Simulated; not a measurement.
# Al₂Br₂Cl₂H₂: one molecule under many settings

How do the results and run time of Al₂Br₂Cl₂H₂ respond when the settings are drawn wide?

The runs use an electronic-structure code, Gaussian basis; the settings change from run to run.

**1. The molecule**

The geometry comes from an earlier relaxation with PBE0-D4 in a triple-zeta def2 set; it is a stationary point, not always the lowest conformer.

SMILES `[Cl][Al@H-]1[Br+][Al@@H-]([Cl])[Br+]1`, 8 atoms, charge 0, spin multiplicity 1.

Atoms are counted from 1 here; the program's logs count them from 0.

Bond lengths: Cl1–Al2 2.091 Å, Al2–Br3 2.446 Å, Al2–Br6 2.446 Å, Al2–H7 1.564 Å, Br3–Al4 2.446 Å, Al4–Cl5 2.091 Å, Al4–Br6 2.446 Å, Al4–H8 1.564 Å. Angles: Cl1–Al2–Br3 108.5°, Cl1–Al2–Br6 108.5°, Cl1–Al2–H7 123.3°, Br3–Al2–Br6 93.3°, Br3–Al2–H7 109.5°, Br6–Al2–H7 109.5°, Al2–Br3–Al4 86.7°, Br3–Al4–Cl5 108.5°, Br3–Al4–Br6 93.3°, Br3–Al4–H8 109.5°, Cl5–Al4–Br6 108.5°, Cl5–Al4–H8 123.3°, Br6–Al4–H8 109.5°, Al2–Br6–Al4 86.7°.

**2. SPW92/aug-pcseg-2**

This run has unrestricted orbitals, coordinates scaled by 1.05, high accuracy, the search for lower states set to off.

in.yaml

```yaml
crystal:
  periodic: [false, false, false]
  atoms:
    - {symbol: Cl, position_ang: [1.994621, -0.077538, -2.625384]}
    - {symbol: Al, position_ang: [1.708091, -0.047317, -0.448882]}
    - {symbol: Br, position_ang: [0.006792, -1.866820, 0.175018]}
    - {symbol: Al, position_ang: [-1.624833, 0.047532, 0.692063]}
    - {symbol: Cl, position_ang: [-3.185280, 0.069873, -0.852174]}
    - {symbol: Br, position_ang: [0.099133, 1.867290, 0.134347]}
    - {symbol: H, position_ang: [2.950892, -0.066231, 0.623752]}
    - {symbol: H, position_ang: [-1.949406, 0.073223, 2.301239]}
basis:
  gaussian: {orbitals: aug-pcseg-2}
magnetization: {spin_polarized: true, initial_magnetization: 0}
hamiltonian: {xc: {name: SPW92}}
accuracy: high
scf: {lower_state_search: off}
output: {forces: true}
```

Command:

```
dft run in.yaml --threads 4 --pin off --events-out ev --progress --plain --max-ram 11315MiB
```

Standard output (excerpt; [...] marks lines left out):

```text
Functional definition: SPW92
  name "SPW92"
  cite "Dirac, Proc. Camb. Phil. Soc. 26, 376 (1930) doi:10.1017/S0305004100016108"
  cite "Slater, Phys. Rev. 81, 385 (1951) doi:10.1103/PhysRev.81.385"
  cite "Perdew & Wang, Phys. Rev. B 45, 13244 (1992) doi:10.1103/PhysRevB.45.13244"
[...]
5616 factors; integrals over basis functions are off by at most 5.3e-9 eV
[...]
mean field -178045.64414054 eV, -6543.0567384926 hartree, gradient 7.5e-8 eV, S^2 0.000000; 0 other end points of the search recorded, 0 dependent functions left out
[...]
reference -178045.64414949 eV, -6543.0567388216 hartree; 66, 66 occupied and 298, 298 virtual orbitals, 5616 factors
Total energy: -178045.64414949 eV, -6543.0567388216 hartree
Atom 0 at     1.994621    -0.077538    -2.625384 Å, force    -0.245664     0.022152     1.544890 eV/Å
Atom 1 at     1.708091    -0.047317    -0.448882 Å, force    -0.130563    -0.001359    -0.550594 eV/Å
Atom 2 at     0.006792    -1.866820     0.175018 Å, force     0.007693     1.208678    -0.077975 eV/Å
Atom 3 at    -1.624833     0.047532     0.692063 Å, force    -0.234236     0.001593    -0.515107 eV/Å
Atom 4 at    -3.185280     0.069873    -0.852174 Å, force     1.140988    -0.017311     1.070178 eV/Å
Atom 5 at     0.099133     1.867290     0.134347 Å, force    -0.052010    -1.209584    -0.051366 eV/Å
Atom 6 at     2.950892    -0.066231     0.623752 Å, force    -0.669454     0.010050    -0.564070 eV/Å
Atom 7 at    -1.949406     0.073223     2.301239 Å, force     0.183246    -0.014219    -0.855956 eV/Å
Dipole moment:     0.163398     0.000670     0.477270 e Å
Checks for a lower state left out: stability, starts, cluster_reference, orbital_swaps, neighbouring_geometries, increment
```

Run time: 52 s. Hardware: 4 threads of Arm Neoverse V1, shared host; peak memory 3.3 GiB.

Largest force 1.564 eV/Å, dipole 2.42 D, ⟨S²⟩ 0.000.

**3. PBE-QIDH/6-31G***

in.yaml

```yaml
crystal:
  periodic: [false, false, false]
  atoms:
    - {symbol: Cl, position_ang: [1.899639, -0.073846, -2.500366]}
    - {symbol: Al, position_ang: [1.626754, -0.045064, -0.427507]}
    - {symbol: Br, position_ang: [0.006468, -1.777924, 0.166683]}
    - {symbol: Al, position_ang: [-1.547460, 0.045268, 0.659107]}
    - {symbol: Cl, position_ang: [-3.033600, 0.066546, -0.811594]}
    - {symbol: Br, position_ang: [0.094413, 1.778371, 0.127950]}
    - {symbol: H, position_ang: [2.810373, -0.063078, 0.594050]}
    - {symbol: H, position_ang: [-1.856577, 0.069736, 2.191656]}
basis:
  gaussian: {orbitals: "6-31G*"}
hamiltonian: {xc: {name: PBE-QIDH}}
output: {forces: true}
```

The command is unchanged.

Standard output (excerpt; [...] marks lines left out):

```text
Functional definition: PBE-QIDH
  name "PBE-QIDH"
  cite "Brémond, Sancho-García, Pérez-Jiménez & Adamo, J. Chem. Phys. 141, 031101 (2014) doi:10.1063/1.4890314"
  cite "Perdew, Burke & Ernzerhof, Phys. Rev. Lett. 77, 3865 (1996) doi:10.1103/PhysRevLett.77.3865"
[...]
1384 factors; integrals over basis functions are off by at most 9.5e-4 eV
[...]
mean field -178286.71343459 eV, -6551.9158716463 hartree, gradient 9.8e-6 eV, S^2 0.000000; 0 other end points of the search recorded, 0 dependent functions left out
38 core orbitals not correlated: weight in the atoms' cores, before any rotation towards them, 1.000 or more for the frozen orbitals, at most 0.000 for the correlated occupied ones
reference -178286.71344933 eV, -6551.9158721879 hartree; 28, 28 occupied and 84, 84 virtual orbitals, 1384 factors
second order -27.04592205 eV of doubles, -0.00000000 eV of singles
[...]
Total energy: -178295.72875667 eV, -6552.2471786222 hartree
Atom 0 at     1.899639    -0.073846    -2.500366 Å, force     0.006869    -0.000172     0.048865 eV/Å
Atom 1 at     1.626754    -0.045064    -0.427507 Å, force    -0.104306     0.003471    -0.042334 eV/Å
Atom 2 at     0.006468    -1.777924     0.166683 Å, force     0.008670     0.166102     0.011560 eV/Å
Atom 3 at    -1.547460     0.045268     0.659107 Å, force     0.056569    -0.001108    -0.097371 eV/Å
Atom 4 at    -3.033600     0.066546    -0.811594 Å, force     0.024455    -0.000676     0.042786 eV/Å
Atom 5 at     0.094413     1.778371     0.127950 Å, force     0.000604    -0.166900     0.015654 eV/Å
Atom 6 at     2.810373    -0.063078     0.594050 Å, force     0.004372    -0.000380     0.010142 eV/Å
Atom 7 at    -1.856577     0.069736     2.191656 Å, force     0.002766    -0.000338     0.010698 eV/Å
Dipole moment:     0.160963     0.000570     0.470158 e Å
```

Wall time 13 s (4 threads of Arm Neoverse V1, shared host); peak memory 0.58 GiB.

Largest force 0.168 eV/Å, dipole 2.39 D.

**4. HF/def2-SVPD**

Set apart from the defaults: unrestricted orbitals.

in.yaml: that of step 3 with these lines changed.

```diff
@@ -12,4 +12,5 @@
 basis:
-  gaussian: {orbitals: "6-31G*"}
-hamiltonian: {xc: {name: PBE-QIDH}}
+  gaussian: {orbitals: def2-SVPD}
+magnetization: {spin_polarized: true, initial_magnetization: 0}
+hamiltonian: {xc: {name: HF}}
 output: {forces: true}
```

The command is unchanged.

Standard output (excerpt; [...] marks lines left out):

```text
Functional definition: HF
  name "HF"
  cite "Fock, Z. Phys. 61, 126 (1930) doi:10.1007/BF01340294"
  parent pbe
[...]
1858 factors; integrals over basis functions are off by at most 9.3e-4 eV
[...]
mean field -178182.79395426 eV, -6548.0969011834 hartree, gradient 2.1e-5 eV, S^2 0.000000; 0 other end points of the search recorded, 0 dependent functions left out
[...]
reference -178182.79395426 eV, -6548.0969011834 hartree; 66, 66 occupied and 134, 134 virtual orbitals, 1858 factors
Total energy: -178182.79395426 eV, -6548.0969011834 hartree
Atom 0 at     1.899639    -0.073846    -2.500366 Å, force     0.091749    -0.007883    -0.471903 eV/Å
Atom 1 at     1.626754    -0.045064    -0.427507 Å, force     0.480966    -0.006443     0.379117 eV/Å
Atom 2 at     0.006468    -1.777924     0.166683 Å, force    -0.002198    -0.277038     0.016656 eV/Å
Atom 3 at    -1.547460     0.045268     0.659107 Å, force    -0.147575     0.011444     0.594319 eV/Å
Atom 4 at    -3.033600     0.066546    -0.811594 Å, force    -0.361815     0.005022    -0.316700 eV/Å
Atom 5 at     0.094413     1.778371     0.127950 Å, force     0.011686     0.276294     0.011183 eV/Å
Atom 6 at     2.810373    -0.063078     0.594050 Å, force    -0.080592     0.000562    -0.091214 eV/Å
Atom 7 at    -1.856577     0.069736     2.191656 Å, force     0.007778    -0.001957    -0.121457 eV/Å
Dipole moment:     0.143810     0.000438     0.420061 e Å
```

Run time: 7.5 s. Hardware: 4 threads of Arm Neoverse V1, shared host; peak memory 1.1 GiB.

Largest force 0.612 eV/Å, dipole 2.13 D, ⟨S²⟩ 0.000.

**5. RPBE/def2-TZVPD**

Options: D4 dispersion.

in.yaml: that of step 4 with these lines changed.

```diff
@@ -12,5 +12,3 @@
 basis:
-  gaussian: {orbitals: def2-SVPD}
-magnetization: {spin_polarized: true, initial_magnetization: 0}
-hamiltonian: {xc: {name: HF}}
-output: {forces: true}
+  gaussian: {orbitals: def2-TZVPD}
+hamiltonian: {xc: {name: RPBE}, dispersion: d4}
```

Same command.

Standard output:

```text
Functional definition: RPBE
  name "RPBE"
  cite "Hammer, Hansen & Nørskov, Phys. Rev. B 59, 7413 (1999) doi:10.1103/PhysRevB.59.7413"
  cite "Perdew, Burke & Ernzerhof, Phys. Rev. Lett. 77, 3865 (1996) doi:10.1103/PhysRevLett.77.3865"
  parameter kappa = 0.804
  parameter beta = 0.06672455060314922
  exchange = rpbe_x(kappa = kappa, mu = beta*pi^2/3)
  correlation = pbe_c(beta = beta)
2030 factors; their error is unknown
mean field evaluation 1: about -178359.1422 eV, gradient 2.9e1 eV
mean field evaluation 2: about -178358.9432 eV, gradient 3.2e1 eV
mean field evaluation 4: about -178361.3270 eV, gradient 1.7e0 eV
mean field evaluation 8: about -178361.3353 eV, gradient 4.3e-2 eV
mean field evaluation 16: about -178361.3202 eV, gradient 3.1e-5 eV
mean field -178361.32020555 eV, -6554.6576199088 hartree, gradient 3.1e-5 eV, S^2 0.000000; 0 other end points of the search recorded, 0 dependent functions left out
reference -178361.32027848 eV, -6554.6576225889 hartree; 66, 66 occupied and 244, 244 virtual orbitals, 2030 factors
Total energy: -178362.30259918 eV, -6554.6937222091 hartree
```

Run time: 7 s. Hardware: 4 threads of Arm Neoverse V1, shared host; peak memory 0.75 GiB.

**6. B2GP-PLYP/ANO-RCC-VTZP**

This run has charge +1, multiplicity 2, the search for lower states set to off.

in.yaml: that of step 5 with these lines changed.

```diff
@@ -12,3 +12,7 @@
 basis:
-  gaussian: {orbitals: def2-TZVPD}
-hamiltonian: {xc: {name: RPBE}, dispersion: d4}
+  gaussian: {orbitals: ANO-RCC-VTZP}
+total_charge: 1
+magnetization: {spin_polarized: true, initial_magnetization: 1}
+hamiltonian: {xc: {name: B2GP-PLYP}}
+scf: {lower_state_search: off}
+output: {forces: true}
```

Launched as before.

Standard output (excerpt; [...] marks lines left out):

```text
Functional definition: B2GP-PLYP
  name "B2GP-PLYP"
  cite "Karton, Tarnopolsky, Lamère, Schatz & Martin, J. Phys. Chem. A 112, 12868 (2008) doi:10.1021/jp801805p"
  cite "Becke, Phys. Rev. A 38, 3098 (1988) doi:10.1103/PhysRevA.38.3098"
  cite "Lee, Yang & Parr, Phys. Rev. B 37, 785 (1988) doi:10.1103/PhysRevB.37.785"
[...]
1691 factors; integrals over basis functions are off by at most 8.9e-4 eV
[...]
mean field -180152.46266944 eV, -6620.4808913768 hartree, gradient 3.1e-6 eV, S^2 0.771293; 0 other end points of the search recorded, 0 dependent functions left out
38 core orbitals not correlated: weight in the atoms' cores, before any rotation towards them, 1.000 or more for the frozen orbitals, at most 0.000 for the correlated occupied ones
reference -180152.46282470 eV, -6620.4808970825 hartree; 28, 27 occupied and 184, 185 virtual orbitals, 1691 factors
[...]
Total energy: -180163.27890745 eV, -6620.8783807921 hartree
Relativity: scalar
Atom 0 at     1.899639    -0.073846    -2.500366 Å, force    -0.115697     0.006347     0.352482 eV/Å
Atom 1 at     1.626754    -0.045064    -0.427507 Å, force     0.310217    -0.013790    -0.637167 eV/Å
Atom 2 at     0.006468    -1.777924     0.166683 Å, force    -0.368153     0.169539     0.660544 eV/Å
Atom 3 at    -1.547460     0.045268     0.659107 Å, force    -0.040321    -0.056033    -5.278241 eV/Å
Atom 4 at    -3.033600     0.066546    -0.811594 Å, force     1.003685    -0.004786     1.963097 eV/Å
Atom 5 at     0.094413     1.778371     0.127950 Å, force    -0.374510    -0.136806     0.664758 eV/Å
Atom 6 at     2.810373    -0.063078     0.594050 Å, force    -0.004403     0.001419     0.131422 eV/Å
Atom 7 at    -1.856577     0.069736     2.191656 Å, force    -0.410819     0.034111     2.143106 eV/Å
Dipole moment:    -0.030775     0.013603     1.221408 e Å
Checks for a lower state left out: starts, cluster_reference, orbital_swaps, neighbouring_geometries, increment
```

Run time: 3.1 min. Hardware: 4 threads of Arm Neoverse V1, shared host; peak memory 2 GiB.

Largest force 5.279 eV/Å, ⟨S²⟩ 0.771.

**7. B97/6-31G***

Options: a grid of angular degree 11, relativity set to scalar, high accuracy.

in.yaml: that of step 6 with these lines changed.

```diff
@@ -12,7 +12,5 @@
 basis:
-  gaussian: {orbitals: ANO-RCC-VTZP}
-total_charge: 1
-magnetization: {spin_polarized: true, initial_magnetization: 1}
-hamiltonian: {xc: {name: B2GP-PLYP}}
-scf: {lower_state_search: off}
+  gaussian: {orbitals: "6-31G*", final_grid: {core_spheres: 5, valence_spheres: 4, degree: 11}}
+hamiltonian: {xc: {name: B97}, pseudopotentials: {relativity: scalar}}
+accuracy: high
 output: {forces: true}
```

Same command.

Standard output (excerpt; [...] marks lines left out):

```text
Functional definition: B97
  name "B97"
  cite "Becke, J. Chem. Phys. 107, 8554 (1997) doi:10.1063/1.475007"
[...]
      + integral(e_c_pw_opposite_spin*poly(b97_u_opposite, cos0, cos1, cos2))
2911 factors; integrals over basis functions are off by at most 2.0e-8 eV
[...]
mean field -179799.23430168 eV, -6607.4999882883 hartree, gradient 5.6e-8 eV, S^2 0.000000; 0 other end points of the search recorded, 0 dependent functions left out
[...]
reference -179799.23430442 eV, -6607.4999883893 hartree; 66, 66 occupied and 84, 84 virtual orbitals, 2911 factors
Total energy: -179799.23430442 eV, -6607.4999883893 hartree
Relativity: scalar
Atom 0 at     1.899639    -0.073846    -2.500366 Å, force     0.032446    -0.004986    -0.319500 eV/Å
Atom 1 at     1.626754    -0.045064    -0.427507 Å, force    -0.033646     0.004106     0.166735 eV/Å
Atom 2 at     0.006468    -1.777924     0.166683 Å, force     0.013826    -0.094326     0.048275 eV/Å
Atom 3 at    -1.547460     0.045268     0.659107 Å, force     0.128888    -0.000523     0.111126 eV/Å
Atom 4 at    -3.033600     0.066546    -0.811594 Å, force    -0.221546     0.002239    -0.232604 eV/Å
Atom 5 at     0.094413     1.778371     0.127950 Å, force     0.018834     0.093809     0.047227 eV/Å
Atom 6 at     2.810373    -0.063078     0.594050 Å, force     0.074184    -0.001398     0.074448 eV/Å
Atom 7 at    -1.856577     0.069736     2.191656 Å, force    -0.012985     0.001080     0.104293 eV/Å
Dipole moment:     0.148378     0.000517     0.433398 e Å
```

It took 9.5 s on 4 threads of Arm Neoverse V1, shared host; peak memory 0.92 GiB.

Largest force 0.321 eV/Å, dipole 2.20 D.

**8. r2SCAN50/def2-SVP**

in.yaml: that of step 7 with these lines changed.

```diff
@@ -12,5 +12,3 @@
 basis:
-  gaussian: {orbitals: "6-31G*", final_grid: {core_spheres: 5, valence_spheres: 4, degree: 11}}
-hamiltonian: {xc: {name: B97}, pseudopotentials: {relativity: scalar}}
-accuracy: high
-output: {forces: true}
+  gaussian: {orbitals: def2-SVP}
+hamiltonian: {xc: {name: r2SCAN50}}
```

Same command.

Standard output (excerpt; [...] marks lines left out):

```text
Functional definition: r2SCAN50
  name "r2SCAN50"
  cite "Bursch, Neugebauer, Ehlert & Grimme, J. Chem. Phys. 156, 134105 (2022) doi:10.1063/5.0086040"
  cite "Furness, Kaplan, Ning, Perdew & Sun, J. Phys. Chem. Lett. 11, 8208 (2020) doi:10.1021/acs.jpclett.0c02405"
  cite "Furness, Kaplan, Ning, Perdew & Sun, J. Phys. Chem. Lett. 11, 9248 (2020) doi:10.1021/acs.jpclett.0c03077"
  parent r2scan
[...]
1340 factors; integrals over basis functions are off by at most 1.3e-3 eV
[...]
mean field -178339.67571918 eV, -6553.8621997061 hartree, gradient 8.1e-5 eV, S^2 0.000000; 0 other end points of the search recorded, 0 dependent functions left out
reference -178339.67572637 eV, -6553.8621999703 hartree; 66, 66 occupied and 80, 80 virtual orbitals, 1340 factors
Total energy: -178339.67572637 eV, -6553.8621999703 hartree
```

Run time: 6.5 s. Hardware: 4 threads of Arm Neoverse V1, shared host; peak memory 0.48 GiB.

**9. B2GP-PLYP/def2-SVP**

Options: relativity set to none.

in.yaml: that of step 8 with these lines changed.

```diff
@@ -13,2 +13,2 @@
   gaussian: {orbitals: def2-SVP}
-hamiltonian: {xc: {name: r2SCAN50}}
+hamiltonian: {xc: {name: B2GP-PLYP}, pseudopotentials: {relativity: none}}
```

Launched as before.

Standard output (excerpt; [...] marks lines left out):

```text
Functional definition: B2GP-PLYP
  name "B2GP-PLYP"
  cite "Karton, Tarnopolsky, Lamère, Schatz & Martin, J. Phys. Chem. A 112, 12868 (2008) doi:10.1021/jp801805p"
  cite "Becke, Phys. Rev. A 38, 3098 (1988) doi:10.1103/PhysRevA.38.3098"
  cite "Lee, Yang & Parr, Phys. Rev. B 37, 785 (1988) doi:10.1103/PhysRevB.37.785"
[...]
1340 factors; integrals over basis functions are off by at most 1.3e-3 eV
[...]
mean field -178285.23397530 eV, -6551.8615025204 hartree, gradient 2.2e-6 eV, S^2 0.000000; 0 other end points of the search recorded, 0 dependent functions left out
38 core orbitals not correlated: weight in the atoms' cores, before any rotation towards them, 1.000 or more for the frozen orbitals, at most 0.000 for the correlated occupied ones
reference -178285.23411920 eV, -6551.8615078085 hartree; 28, 28 occupied and 80, 80 virtual orbitals, 1340 factors
second order -26.56867263 eV of doubles, -0.00000000 eV of singles
Total energy: -178294.79884135 eV, -6552.2130048643 hartree
```

Wall time 4.6 s (4 threads of Arm Neoverse V1, shared host); peak memory 0.43 GiB.

**10. B97/aug-cc-pVTZ**

Options: relativity set to none.

in.yaml: that of step 9 with these lines changed.

```diff
@@ -12,3 +12,3 @@
 basis:
-  gaussian: {orbitals: def2-SVP}
-hamiltonian: {xc: {name: B2GP-PLYP}, pseudopotentials: {relativity: none}}
+  gaussian: {orbitals: aug-cc-pVTZ}
+hamiltonian: {xc: {name: B97}, pseudopotentials: {relativity: none}}
```

Same command.

Standard output (excerpt; [...] marks lines left out):

```text
Functional definition: B97
  name "B97"
  cite "Becke, J. Chem. Phys. 107, 8554 (1997) doi:10.1063/1.475007"
[...]
      + integral(e_c_pw_opposite_spin*poly(b97_u_opposite, cos0, cos1, cos2))
2500 factors; their error is unknown
[...]
mean field -178364.92229486 eV, -6554.7899942494 hartree, gradient 7.1e-5 eV, S^2 0.000000; 0 other end points of the search recorded, 0 dependent functions left out
reference -178364.92234087 eV, -6554.7899959402 hartree; 66, 66 occupied and 298, 298 virtual orbitals, 2500 factors
Total energy: -178364.92234087 eV, -6554.7899959402 hartree
```

Wall time 33 s (4 threads of Arm Neoverse V1, shared host); peak memory 2 GiB.

**11. All runs side by side**

```csv
level,charge,multiplicity,geometry,functions,energy (eV),time
SPW92/aug-pcseg-2,0,1,scaled,364,-178045.644,52 s
PBE-QIDH/6-31G*,0,1,relaxed,150,-178295.729,13 s
HF/def2-SVPD,0,1,relaxed,200,-178182.794,7.5 s
RPBE/def2-TZVPD,0,1,relaxed,310,-178362.303,7 s
B2GP-PLYP/ANO-RCC-VTZP,1,2,relaxed,250,-180163.279,3.1 min
B97/6-31G*,0,1,relaxed,150,-179799.234,9.5 s
r2SCAN50/def2-SVP,0,1,relaxed,146,-178339.676,6.5 s
B2GP-PLYP/def2-SVP,0,1,relaxed,146,-178294.799,4.6 s
B97/aug-cc-pVTZ,0,1,relaxed,364,-178364.922,33 s
```

**12. What came out**

| quantity | value |
| --- | --- |
| runs | 9 |
| quickest | B2GP-PLYP/def2-SVP, 4.6 s |
| slowest | B2GP-PLYP/ANO-RCC-VTZP, 3.1 min |
| spread of total energies, same state and geometry | 1616.4 eV |
| dipole, same state and geometry | 2.13 to 2.39 D |

Run time spans a factor of 40, from B2GP-PLYP/def2-SVP to B2GP-PLYP/ANO-RCC-VTZP. The jobs differ in tasks and options as well as level. Total energies at one charge and spin differ by 1616 eV between levels, so only differences within one level mean anything. Some of these runs are scalar-relativistic and others not, which shifts the totals of all-electron atoms past neon by several eV an atom and more; core potentials, where a basis has them, take the core out of the total altogether. At the PBE0-D4/def2-TZVP geometry and in the same state, the sound runs without point charges leave forces up to 0.61 eV/Å (HF/def2-SVPD), against 1.6 eV/Å where the atoms were moved. At that geometry and state the dipole changes by 12 % between the lowest and highest value.
